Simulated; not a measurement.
# CO on a two-dimensional sheet of WS₂: a line through an energy map

One line of a two-coordinate grid on CO on a two-dimensional sheet of WS₂ (12 atoms of substrate and one adsorbate in a 2 × 2 cell): height of the CO axis above the plane of S9 is varied, at distance C13-O14 = 1.040 Å.

Computed with an electronic-structure code (DFT PBE+D3(BJ), scalar-relativistic, plane waves, PAW, unless a step's input says otherwise).

8 further runs of the same task are left out: 8 set aside as unsound or not needed. Runs told in other sessions of the task aren't counted.

### Step 1. Starting point

Symmetry: P1, No. 1, triclinic system. The conventional cell has a = 6.319 Å, b = 6.319 Å, c = 21.152 Å, α = 90.00°, β = 90.00°, γ = 120.00°. S (site symmetry 1) is surrounded by 3 W at 2.41 Å. Around W (site symmetry 1) lie 6 S at 2.41 Å. Only part of the 14 independent sites is listed.

As a file:

```xyz
14
Lattice="6.3191 0.0000 0.0000 -3.1595 5.4725 0.0000 0.0000 0.0000 21.1521" Properties=species:S:1:pos:R:3 pbc="T T T"
S     0.0000    1.8242    4.0000
S    -1.5798    4.5604    4.0000
S     3.1595    1.8242    4.0000
S     1.5798    4.5604    4.0000
W     1.5798    0.9121    5.5761
W     0.0000    3.6483    5.5761
W     4.7393    0.9121    5.5761
W     3.1595    3.6483    5.5761
S     0.0000    1.8242    7.1521
S    -1.5798    4.5604    7.1521
S     3.1595    1.8242    7.1521
S     1.5798    4.5604    7.1521
C     2.6395    4.5604    8.2721
O     3.6795    4.5604    8.2721
```

This is the geometry of the first run shown, built on a cell relaxed beforehand with the same method.

### Step 2. The scan

Atoms count from 1 in the order of the input.

CO lies flat over one site of a rigid substrate while its bond length and height are varied.

- distance C13-O14: 8 values from 1.040 to 3.040 Å
- height of the CO axis above the plane of S9: 8 values from 0.80 to 3.60 Å

Nothing else is relaxed. Points are written as (first, second).

### Step 3. Grid point (1.040 Å, 1.12 Å)

The cell repeats along c, and a dipole correction in the vacuum removes the field between the copies.

Input file input.yaml:

```yaml
crystal:
  lattice:
    - [6.3190913775, 1.0e-10, 0.0]
    - [-3.1595456888, 5.4724936617, 0.0]
    - [0.0, 0.0, 21.1521285952]
  atoms:
    - { symbol: S, position: [0.1666666667, 0.3333333333, 0.1891062633] }
    - { symbol: S, position: [0.1666666667, 0.8333333333, 0.1891062633] }
    - { symbol: S, position: [0.6666666667, 0.3333333333, 0.1891062633] }
    - { symbol: S, position: [0.6666666667, 0.8333333333, 0.1891062633] }
    - { symbol: W, position: [0.3333333333, 0.1666666667, 0.2636171675] }
    - { symbol: W, position: [0.3333333333, 0.6666666667, 0.2636171675] }
    - { symbol: W, position: [0.8333333333, 0.1666666667, 0.2636171675] }
    - { symbol: W, position: [0.8333333333, 0.6666666667, 0.2636171675] }
    - { symbol: S, position: [0.1666666667, 0.3333333333, 0.3381280784] }
    - { symbol: S, position: [0.1666666667, 0.8333333333, 0.3381280784] }
    - { symbol: S, position: [0.6666666667, 0.3333333333, 0.3381280784] }
    - { symbol: S, position: [0.6666666667, 0.8333333333, 0.3381280784] }
    - { symbol: C, position: [0.8343763548, 0.8333333333, 0.3910778321] }
    - { symbol: O, position: [0.9989569785, 0.8333333333, 0.3910778321] }
basis:
  ecutwfc: 420
kpoints:
  mp_grid: { grid: [6, 6, 1] }
hamiltonian:
  xc: pbe
  pseudopotentials: { kind: paw, paw: { folder: soft_1 } }
  dispersion: d3bj
scf:
  occupations: { method: gaussian, width: 0.05 }
output:
  forces: true
  eigenvalues: true
efield:
  axis: 3
  dipole_correction: true
  ramp_width: 0.04
```

Started as:

```bash
$ dft run input.yaml --threads 2 --pin off --max-ram 6144MiB --backend cpu --events-out ev --progress --plain --runs-dir out
```

The log of the run (excerpt; [...] marks lines left out):

```text
Warning: RAYON_NUM_THREADS=2 ignored (pool sized by the plan → 2); use --threads N
[...]
Pseudopotentials: kind: paw
Pseudopotential: S, paw, valence charge 6, recommended cutoff 420 eV (normal), <dir>
Pseudopotential: W, paw, valence charge 14, recommended cutoff 420 eV (normal), <dir>
Pseudopotential: C, paw, valence charge 4, recommended cutoff 420 eV (normal), <dir>
Pseudopotential: O, paw, valence charge 6, recommended cutoff 420 eV (normal), <dir>
Functional definition: PBE
[...]
Crystal: 14 atoms, lattice volume = 731.466 Å³
Basis set: ecut = 420 eV, 14291 PW (Γ), exchange–correlation on 90×90×288 points (8 copies of the dense FFT grid, shifted against one another)
[...]
Fermi energy:    0.742295 eV
Dipole field:    D = 0.011838 V/Å  (p = 0.047852 e·Å, saw-weighted, corrected)
Work function:   Φ+ = 4.3187 eV   Φ− = 4.5691 eV
Levels:          The Fermi level and band energies are counted from a zero that moves with the ramp; work functions are not
[...]
--- Forces (eV/Å), atoms counted from 1 ---
  atom   1  S     -0.10199017     0.12594980    -0.04886286
  atom   2  S     -0.05700985    -0.22863447    -0.09167105
  atom   3  S      0.11850184    -0.04712539     0.02940955
  atom   4  S      0.03328162    -0.11623297    -0.14543611
  atom   5  W      0.26852003    -0.35371286    -0.17103256
  atom   6  W      0.42195671    -0.14595490    -1.32225993
  atom   7  W      0.19373530    -0.20669507    -0.68560628
  atom   8  W      0.05180799     0.22536891    -2.69715764
[...]
--- Band table (eV; the first three rows and the last of 20) ---
[...]
```

Run time: 28 s. Hardware: 2 threads of Intel Xeon 6975P-C (Granite Rapids), shared host; peak memory 1.4 GiB.

Read from this run: work function 4.32 eV (top face), 4.57 eV (bottom face); dipole along +c 0.048 e·Å per cell.

### Step 4. Grid point (1.040 Å, 1.44 Å)

Edit input.yaml of step 3 so:

```diff
@@ -18,4 +18,4 @@
     - { symbol: S, position: [0.6666666667, 0.8333333333, 0.3381280784] }
-    - { symbol: C, position: [0.8343763548, 0.8333333333, 0.3910778321] }
-    - { symbol: O, position: [0.9989569785, 0.8333333333, 0.3910778321] }
+    - { symbol: C, position: [0.8343763548, 0.8333333333, 0.4062063332] }
+    - { symbol: O, position: [0.9989569785, 0.8333333333, 0.4062063332] }
 basis:
```

Started as:

```bash
$ dft run input.yaml --threads 2 --pin off --max-ram 6144MiB --backend cpu --events-out ev --progress --plain --runs-dir out
```

The log of the run (excerpt; [...] marks lines left out):

```text
[...]
SCF converged after 12 iterations
Free energy (F): -49583.960954 eV
[...]
E sigma→0 (E₀):  -49583.960881 eV
Entropy (-TS):   -0.000146 eV (-0.010 meV/atom)
Fermi energy:    1.031786 eV
Dipole field:    D = 0.011175 V/Å  (p = 0.045172 e·Å, saw-weighted, corrected)
Work function:   Φ+ = 4.0269 eV   Φ− = 4.2633 eV
[...]
  atom   2  S      0.00210216    -0.14224495    -0.12310956
  atom   3  S      0.05263240    -0.05686256    -0.04004970
  atom   4  S      0.01166781    -0.05344880    -0.16729792
  atom   5  W      0.00427859    -0.30408537    -0.14767361
  atom   6  W      0.03341687     0.11411475    -1.53247015
  atom   7  W      0.22267652    -0.25864358    -0.38184460
  atom   8  W      0.01430313     0.58705644    -0.54087973
[...]
--- Band table (eV; the first three rows and the last of 20) ---
[...]
```

Wall time 29 s (2 threads of Intel Xeon 6975P-C (Granite Rapids), shared host); peak memory 1.4 GiB.

From the log: gap on the mesh 0.16 eV (a mesh can miss band crossings, so it may be none); dipole along +c 0.045 e·Å per cell.

### Step 5. The run at (1.040 Å, 1.76 Å)

Edit input.yaml of step 4 so:

```diff
@@ -18,4 +18,4 @@
     - { symbol: S, position: [0.6666666667, 0.8333333333, 0.3381280784] }
-    - { symbol: C, position: [0.8343763548, 0.8333333333, 0.4062063332] }
-    - { symbol: O, position: [0.9989569785, 0.8333333333, 0.4062063332] }
+    - { symbol: C, position: [0.8343763548, 0.8333333333, 0.4213348342] }
+    - { symbol: O, position: [0.9989569785, 0.8333333333, 0.4213348342] }
 basis:
```

Started as:

```bash
$ dft run input.yaml --threads 2 --pin off --max-ram 6144MiB --backend cpu --events-out ev --progress --plain --runs-dir out
```

The log of the run:

```text
Warning: RAYON_NUM_THREADS=2 ignored (pool sized by the plan → 2); use --threads N
Engine: dft, x86_64-unknown-linux-gnu
[... 6 set-up lines as earlier in the session ...]
  parameter kappa = 0.804
  parameter beta = 0.06672455060314922
  exchange = pbe_x(kappa = kappa, mu = beta*pi^2/3)
  correlation = pbe_c(beta = beta)
Crystal: 14 atoms, lattice volume = 731.466 Å³
Basis set: ecut = 420 eV, 14291 PW (Γ), exchange–correlation on 90×90×288 points (8 copies of the dense FFT grid, shifted against one another)
Bands: 71, of which v1, the nominal top of the filled ones, is band 57 counted from 1 (56 counted from 0)
Symmetry: 1 space group operations
Space group: P1 (ITA 1), of the structure as read, at distance tolerance 9.0e-5 Å
k-points: 20 of 36 (time reversal used)
Non-local potential: S, projectors of the file, l = 0: 2, l = 1: 2, l = 2: 1
Non-local potential: W, projectors of the file, l = 0: 3, l = 1: 2, l = 2: 2, l = 3: 1
Non-local potential: C, projectors of the file, l = 0: 2, l = 1: 2, l = 2: 1
Non-local potential: O, projectors of the file, l = 0: 2, l = 1: 2, l = 2: 1
PAW form: soft (Blöchl's): semilocal exchange-correlation on the pseudo side does not see the compensation charge
PAW one-centre angular grid: S, 110 points (default); XC on 64 Gauss nodes
PAW one-centre angular grid: W, 590 points (default); XC on 64 Gauss nodes
PAW one-centre angular grid: C, 110 points (default); XC on 64 Gauss nodes
PAW one-centre angular grid: O, 110 points (default); XC on 64 Gauss nodes
Initial density: superposition of atomic densities (neutral atoms: chi_scale 0, normalization atom)
Initial wavefunctions: pseudopotential atomic-orbital guess
Functional: x = pbe(κ = 0.804, μ = 0.2195149727645171), c = pbe(β = 0.06672455060314922)
SCF iter   1: F=—  HF=-49589.880048 eV  |F-HF|=—  |Δ(HF+E_count)|=         —  Δρ=3.81e-2  dr2=9.30e0  ethr=3.10e-3  p=0.000 e·Å  D=7.18e-8 V/Å  ΔV_dip=-0.00 eV  dr2_dipole=4.45e-3  V_vac-E_F(+/−)=5.57/5.57 eV  ⟨swp⟩=9.2  Hψ=7772  notcnv=0
efield: sawtooth ramp at fractional position 0.7852 (placed from the atoms, in the widest stretch of the axis that holds none; the zero of the levels goes with the place), width 0.0400; the density the first Hamiltonian is built on has a dipole p = 0.000 e·Å; the dipole correction subtracts the counter field D = 7.18e-8 V/Å, which shifts the + side's vacuum level by -0.00 eV against the − side's; the planar-averaged density in the ramp window peaks in size at 5.4e-7 e/Å³
preconditioner: auto → Resta (q_TF=auto, 2.001 Å⁻¹)  ε∞=2.8  [insulator: Δε(μ)=1.371 eV  Ē_g=9.033 eV  σ=0.050 eV  W_gap=1.00  n_scr=84 (ndim 8)  ℏωp=12.3 eV  f_vac=0.647  D(μ)=0.00/eV (n_scr^D=0)  ε∞_Penn≈2.8  vacuum switching on, ρ_ref=5.9e-3 e/Å³]
SCF iter   2: F=—  HF=-49587.337219 eV  |F-HF|=—  |Δ(HF+E_count)|=    2.54e0  Δρ=1.52e-2  dr2=2.20e0  ethr=3.10e-3  p=-0.046 e·Å  D=-1.15e-2 V/Å  ΔV_dip=0.24 eV  dr2_dipole=2.80e-2  V_vac-E_F(+/−)=5.40/5.16 eV  ⟨swp⟩=3.0  Hψ=3216  notcnv=0  defer=141
SCF iter   3: F=—  HF=-49587.012771 eV  |F-HF|=—  |Δ(HF+E_count)|=   3.24e-1  Δρ=8.91e-3  dr2=7.87e-1  ethr=1.93e-3  p=0.057 e·Å  D=1.41e-2 V/Å  ΔV_dip=-0.30 eV  dr2_dipole=3.01e-2  V_vac-E_F(+/−)=4.44/4.74 eV  ⟨swp⟩=3.0  Hψ=3048  notcnv=0  defer=147
SCF iter   4: F=—  HF=-49586.901081 eV  |F-HF|=—  |Δ(HF+E_count)|=   1.12e-1  Δρ=2.83e-3  dr2=1.56e-1  ethr=6.90e-4  p=-0.009 e·Å  D=-2.13e-3 V/Å  ΔV_dip=0.05 eV  dr2_dipole=3.06e-2  V_vac-E_F(+/−)=4.49/4.44 eV  ⟨swp⟩=3.0  Hψ=2698  notcnv=0  defer=153
SCF iter   5: F=—  HF=-49586.891352 eV  |F-HF|=—  |Δ(HF+E_count)|=   9.73e-3  Δρ=1.55e-3  dr2=5.97e-2  ethr=1.37e-4  p=0.059 e·Å  D=1.45e-2 V/Å  ΔV_dip=-0.31 eV  dr2_dipole=1.24e-2  V_vac-E_F(+/−)=4.30/4.61 eV  ⟨swp⟩=3.0  Hψ=2147  notcnv=0  defer=153
SCF iter   6: F=—  HF=-49586.886909 eV  |F-HF|=—  |Δ(HF+E_count)|=   4.44e-3  Δρ=8.77e-4  dr2=6.41e-3  ethr=5.24e-5  p=0.036 e·Å  D=9.00e-3 V/Å  ΔV_dip=-0.19 eV  dr2_dipole=3.62e-4  V_vac-E_F(+/−)=4.31/4.50 eV  ⟨swp⟩=1.8  Hψ=1680  notcnv=0  defer=151
SCF iter   7: F=—  HF=-49586.886118 eV  |F-HF|=—  |Δ(HF+E_count)|=   7.91e-4  Δρ=2.26e-4  dr2=5.57e-4  ethr=5.62e-6  p=0.034 e·Å  D=8.35e-3 V/Å  ΔV_dip=-0.18 eV  dr2_dipole=3.86e-5  V_vac-E_F(+/−)=4.30/4.47 eV  ⟨swp⟩=2.0  Hψ=2089  notcnv=0  defer=151
SCF iter   8: F=—  HF=-49586.886281 eV  |F-HF|=—  |Δ(HF+E_count)|=   1.63e-4  Δρ=9.89e-5  dr2=1.19e-4  ethr=4.89e-7  p=0.032 e·Å  D=7.99e-3 V/Å  ΔV_dip=-0.17 eV  dr2_dipole=6.66e-7  V_vac-E_F(+/−)=4.28/4.45 eV  ⟨swp⟩=2.0  Hψ=1909  notcnv=0  defer=151
SCF iter   9: F=—  HF=-49586.886304 eV  |F-HF|=—  |Δ(HF+E_count)|=   2.29e-5  Δρ=6.59e-5  dr2=8.85e-5  ethr=1.04e-7  p=0.032 e·Å  D=7.91e-3 V/Å  ΔV_dip=-0.17 eV  dr2_dipole=1.77e-7  V_vac-E_F(+/−)=4.28/4.45 eV  ⟨swp⟩=2.6  Hψ=1922  notcnv=0  defer=151
SCF iter  10: F=—  HF=-49586.886188 eV  |F-HF|=—  |Δ(HF+E_count)|=   1.16e-4  Δρ=1.62e-5  dr2=2.47e-6  ethr=7.76e-8  p=0.032 e·Å  D=7.88e-3 V/Å  ΔV_dip=-0.17 eV  dr2_dipole=6.57e-8  V_vac-E_F(+/−)=4.28/4.45 eV  ⟨swp⟩=2.0  Hψ=1745  notcnv=0  defer=151
SCF iter  11: F=—  HF=-49586.886188 eV  |F-HF|=—  |Δ(HF+E_count)|=   2.76e-7  Δρ=6.87e-6  dr2=2.54e-7  ethr=2.17e-9  p=0.032 e·Å  D=7.86e-3 V/Å  ΔV_dip=-0.17 eV  dr2_dipole=2.36e-9  V_vac-E_F(+/−)=4.28/4.45 eV  ⟨swp⟩=2.5  Hψ=2133  notcnv=0  defer=151
SCF iter  12: F=-49586.886189 eV  HF=-49586.886189 eV  |F-HF|=3.13e-8  |Δ(HF+E_count)|=   1.43e-7  Δρ=2.06e-6  dr2=5.20e-8  ethr=8.77e-11  p=0.032 e·Å  D=7.85e-3 V/Å  ΔV_dip=-0.17 eV  dr2_dipole=8.59e-10  V_vac-E_F(+/−)=4.28/4.45 eV  ⟨swp⟩=18.8  Hψ=8141  notcnv=0
SCF 1 converged in 12 iterations: F = -49586.886189 eV  dr2 = 5.20e-8
SCF converged after 12 iterations
Free energy (F): -49586.886189 eV
Harris-Foulkes:  -49586.886189 eV  (|F-HF|=3.13e-8)
Internal energy: -49586.886189 eV  (E = F + TS)
E sigma→0 (E₀):  -49586.886189 eV
Fermi energy:    0.794838 eV
Dipole field:    D = 0.007873 V/Å  (p = 0.031825 e·Å, saw-weighted, corrected)
Work function:   Φ+ = 4.2799 eV   Φ− = 4.4465 eV
Levels:          The Fermi level and band energies are counted from a zero that moves with the ramp; work functions are not
--- Per-component energies (eV) ---
  E_band       = -2062.065829
  E_kinetic    = 2799.802672
  E_local      = -74930.366536  (includes V_loc(G=0)·N_el)
  E_nonlocal   = 259.164953
  E_hartree    = 36163.219070
  E_xc         = -1901.925197
  E_vxc        = -1738.090228  (∫ρ·V_xc dr)
  E_paw        = -39444.266404  (= ΣΔE_a)
  E_vpaw       = -779.539941  (= ΣTr[D̂ρ^β])
  E_aug_tail   = 0.001431  (compensation charges beyond the density's cutoff)
  E_efield     = 0.000125  (sawtooth field / dipole correction)
  E_vefield    = 0.527419  (∫n·V_field dr)
  E_ewald      = 27471.523982
  E_disp       = -4.040285  (pairwise vdW)
  E_smearing   = -0.000000  (= −TS)
  E_closure    = -0.000000  (closes the sum)
  Σ components = -49586.886189   (vs F -49586.886189, Δ=0.00e0)
--- Forces (eV/Å), atoms counted from 1 ---
  atom   1  S     -0.03099278    -0.02202287     0.04859633
  atom   2  S      0.00267484    -0.05661100    -0.08046569
  atom   3  S      0.02302953    -0.00812700    -0.00777938
  atom   4  S      0.00813934    -0.01690257    -0.11234668
  atom   5  W     -0.01710349    -0.16117385    -0.11058257
  atom   6  W     -0.04019172     0.10033184    -0.80083001
  atom   7  W      0.09425238    -0.15362018    -0.16688524
  atom   8  W      0.00589704     0.36170671     0.07078196
  atom   9  S      0.01316493     0.09897796     0.10429370
  atom  10  S      2.52734430    -0.14089280    -3.75564182
  atom  11  S     -0.04714777    -0.11155707     0.07361990
  atom  12  S     -1.26096467    -0.01735934    -2.36620835
  atom  13  C    -17.65578696    -0.00445963     3.67356322
  atom  14  O     16.37777055     0.13171573     3.42984240
  max |Σ_I F_I| component: 8.55e-5 eV/Å
--- Band table (eV; the first three rows and the last of 20) ---
  k-point 0: bands = ["-74.4440", "-74.4291", "-74.4227", "-74.3199", "-38.8993", "-38.8576", "-38.8483", "-38.7130", "-38.6613", "-38.6512", "-38.6088", "-38.5964", "-38.5911", "-38.5647", "-38.4871", "-38.4765", "-26.0052", "-15.4589", "-13.9580", "-13.6925", "-13.2961", "-13.1572", "-12.9742", "-12.9649", "-12.9243", "-9.9003", "-9.0595", "-8.2901", "-7.1878", "-7.0370", "-6.9574", "-6.7477", "-6.0255", "-5.7228", "-5.6288", "-5.4590", "-4.9570", "-4.6827", "-4.2514", "-3.9440", "-3.9038", "-3.8869", "-3.3136", "-3.3130", "-2.7353", "-2.7144", "-2.3321", "-2.1062", "-2.0864", "-1.8330", "-1.8022", "-1.7459", "-1.6651", "-1.4595", "-1.3145", "-1.0988", "0.2280", "2.0379", "2.3060", "2.4142", "2.4755", "2.4868", "2.5118", "2.5481", "2.6321", "2.8821", "2.9399", "3.1609", "3.5084", "3.5150", "3.7879"]
  k-point 1: bands = ["-74.4434", "-74.4289", "-74.4234", "-74.3200", "-38.8850", "-38.8376", "-38.8343", "-38.7094", "-38.6626", "-38.6530", "-38.6141", "-38.6081", "-38.5967", "-38.5681", "-38.5073", "-38.4817", "-26.0052", "-15.3471", "-13.9413", "-13.6916", "-13.4407", "-13.1655", "-13.0524", "-12.9709", "-12.9192", "-9.8958", "-9.0323", "-8.2589", "-7.0574", "-6.8769", "-6.7749", "-6.6382", "-5.9849", "-5.6883", "-5.6263", "-5.3997", "-4.9137", "-4.6498", "-4.2624", "-3.9547", "-3.8952", "-3.8056", "-3.6175", "-3.2014", "-2.9279", "-2.6757", "-2.4548", "-2.4079", "-2.3131", "-2.2617", "-2.0688", "-1.8407", "-1.7031", "-1.3191", "-1.1488", "-1.0627", "0.1219", "1.9997", "2.1948", "2.3257", "2.3391", "2.3677", "2.3950", "2.5145", "2.6087", "2.7039", "2.9224", "3.1413", "3.4864", "3.5533", "3.7209"]
  k-point 2: bands = ["-74.4421", "-74.4285", "-74.4250", "-74.3202", "-38.8540", "-38.7988", "-38.7807", "-38.7004", "-38.6694", "-38.6557", "-38.6467", "-38.6419", "-38.5915", "-38.5832", "-38.5495", "-38.4916", "-26.0052", "-15.0342", "-14.0534", "-13.7141", "-13.6290", "-13.2361", "-13.1780", "-12.9697", "-12.9065", "-9.8865", "-8.9764", "-8.2175", "-6.7720", "-6.4968", "-6.3511", "-6.3028", "-5.8697", "-5.7678", "-5.5951", "-5.0380", "-4.8012", "-4.6266", "-4.3598", "-4.2826", "-4.0007", "-3.9071", "-3.5763", "-3.4396", "-3.3053", "-3.1952", "-2.8980", "-2.7010", "-2.5498", "-2.2947", "-2.1284", "-2.0384", "-1.7699", "-1.2910", "-1.0904", "-1.0711", "-0.2210", "1.7963", "1.8566", "2.0709", "2.1043", "2.1609", "2.2277", "2.3909", "2.6355", "2.8815", "2.9553", "3.0095", "3.1492", "3.3788", "3.6259"]
  k-point 19: bands = ["-74.4398", "-74.4329", "-74.4228", "-74.3203", "-38.8233", "-38.7822", "-38.7176", "-38.7087", "-38.6853", "-38.6843", "-38.6763", "-38.6485", "-38.6063", "-38.5721", "-38.5504", "-38.5113", "-26.0051", "-14.6342", "-14.5070", "-13.6752", "-13.5858", "-13.2602", "-13.2442", "-12.9583", "-12.9398", "-9.9527", "-8.7901", "-8.2288", "-6.6528", "-6.2819", "-6.1943", "-5.9287", "-5.8078", "-5.8050", "-5.4704", "-4.9973", "-4.9188", "-4.5573", "-4.4565", "-4.3068", "-4.2029", "-4.0458", "-3.8836", "-3.8267", "-3.2856", "-3.1704", "-3.1550", "-2.4872", "-2.4515", "-2.4264", "-2.3440", "-1.9801", "-1.5593", "-1.4051", "-1.1174", "-1.1117", "-0.7322", "1.6196", "1.7757", "1.9619", "2.0185", "2.0421", "2.2192", "2.5838", "2.6582", "2.7926", "2.9108", "2.9325", "3.1961", "3.4163", "3.5619"]
```

Wall time 28 s (2 threads of Intel Xeon 6975P-C (Granite Rapids), shared host); peak memory 1.4 GiB.

This gives gap on the mesh 1.14 eV; ionisation potential 4.85 eV (top face), 5.01 eV (bottom face); electron affinity 3.71 eV (top face), 3.88 eV (bottom face); dipole along +c 0.032 e·Å per cell.

### Step 6. Point (1.040 Å, 2.08 Å)

Edit input.yaml of step 5 so:

```diff
@@ -18,4 +18,4 @@
     - { symbol: S, position: [0.6666666667, 0.8333333333, 0.3381280784] }
-    - { symbol: C, position: [0.8343763548, 0.8333333333, 0.4213348342] }
-    - { symbol: O, position: [0.9989569785, 0.8333333333, 0.4213348342] }
+    - { symbol: C, position: [0.8343763548, 0.8333333333, 0.4364633353] }
+    - { symbol: O, position: [0.9989569785, 0.8333333333, 0.4364633353] }
 basis:
```

Started as:

```bash
$ dft run input.yaml --threads 2 --pin off --max-ram 6144MiB --backend cpu --events-out ev --progress --plain --runs-dir out
```

The log of the run (excerpt; [...] marks lines left out):

```text
[...]
SCF converged after 12 iterations
Free energy (F): -49588.595098 eV
[...]
E sigma→0 (E₀):  -49588.595098 eV
Fermi energy:    0.564105 eV
Dipole field:    D = 0.004230 V/Å  (p = 0.017100 e·Å, saw-weighted, corrected)
Work function:   Φ+ = 4.5370 eV   Φ− = 4.6265 eV
Levels:          The Fermi level and band energies are counted from a zero that moves with the ramp; work functions are not
[...]
  atom   2  S      0.00083202    -0.02206513    -0.04112928
  atom   3  S      0.01005101     0.00371860     0.00395099
  atom   4  S      0.00492172    -0.00545697    -0.06006837
  atom   5  W     -0.01672899    -0.07559497    -0.06022187
  atom   6  W     -0.02234191     0.05399787    -0.33921419
  atom   7  W      0.04721825    -0.08171342    -0.07149367
  atom   8  W     -0.00789420     0.16989390     0.10445947
[...]
--- Band table (eV; the first three rows and the last of 20) ---
[...]
```

Wall time 30 s (2 threads of Intel Xeon 6975P-C (Granite Rapids), shared host); peak memory 1.4 GiB.

This gives gap on the mesh 1.68 eV; ionisation potential 5.38 eV (top face), 5.47 eV (bottom face); electron affinity 3.69 eV (top face), 3.78 eV (bottom face); dipole along +c 0.017 e·Å per cell.

[end of part 1 of 4]
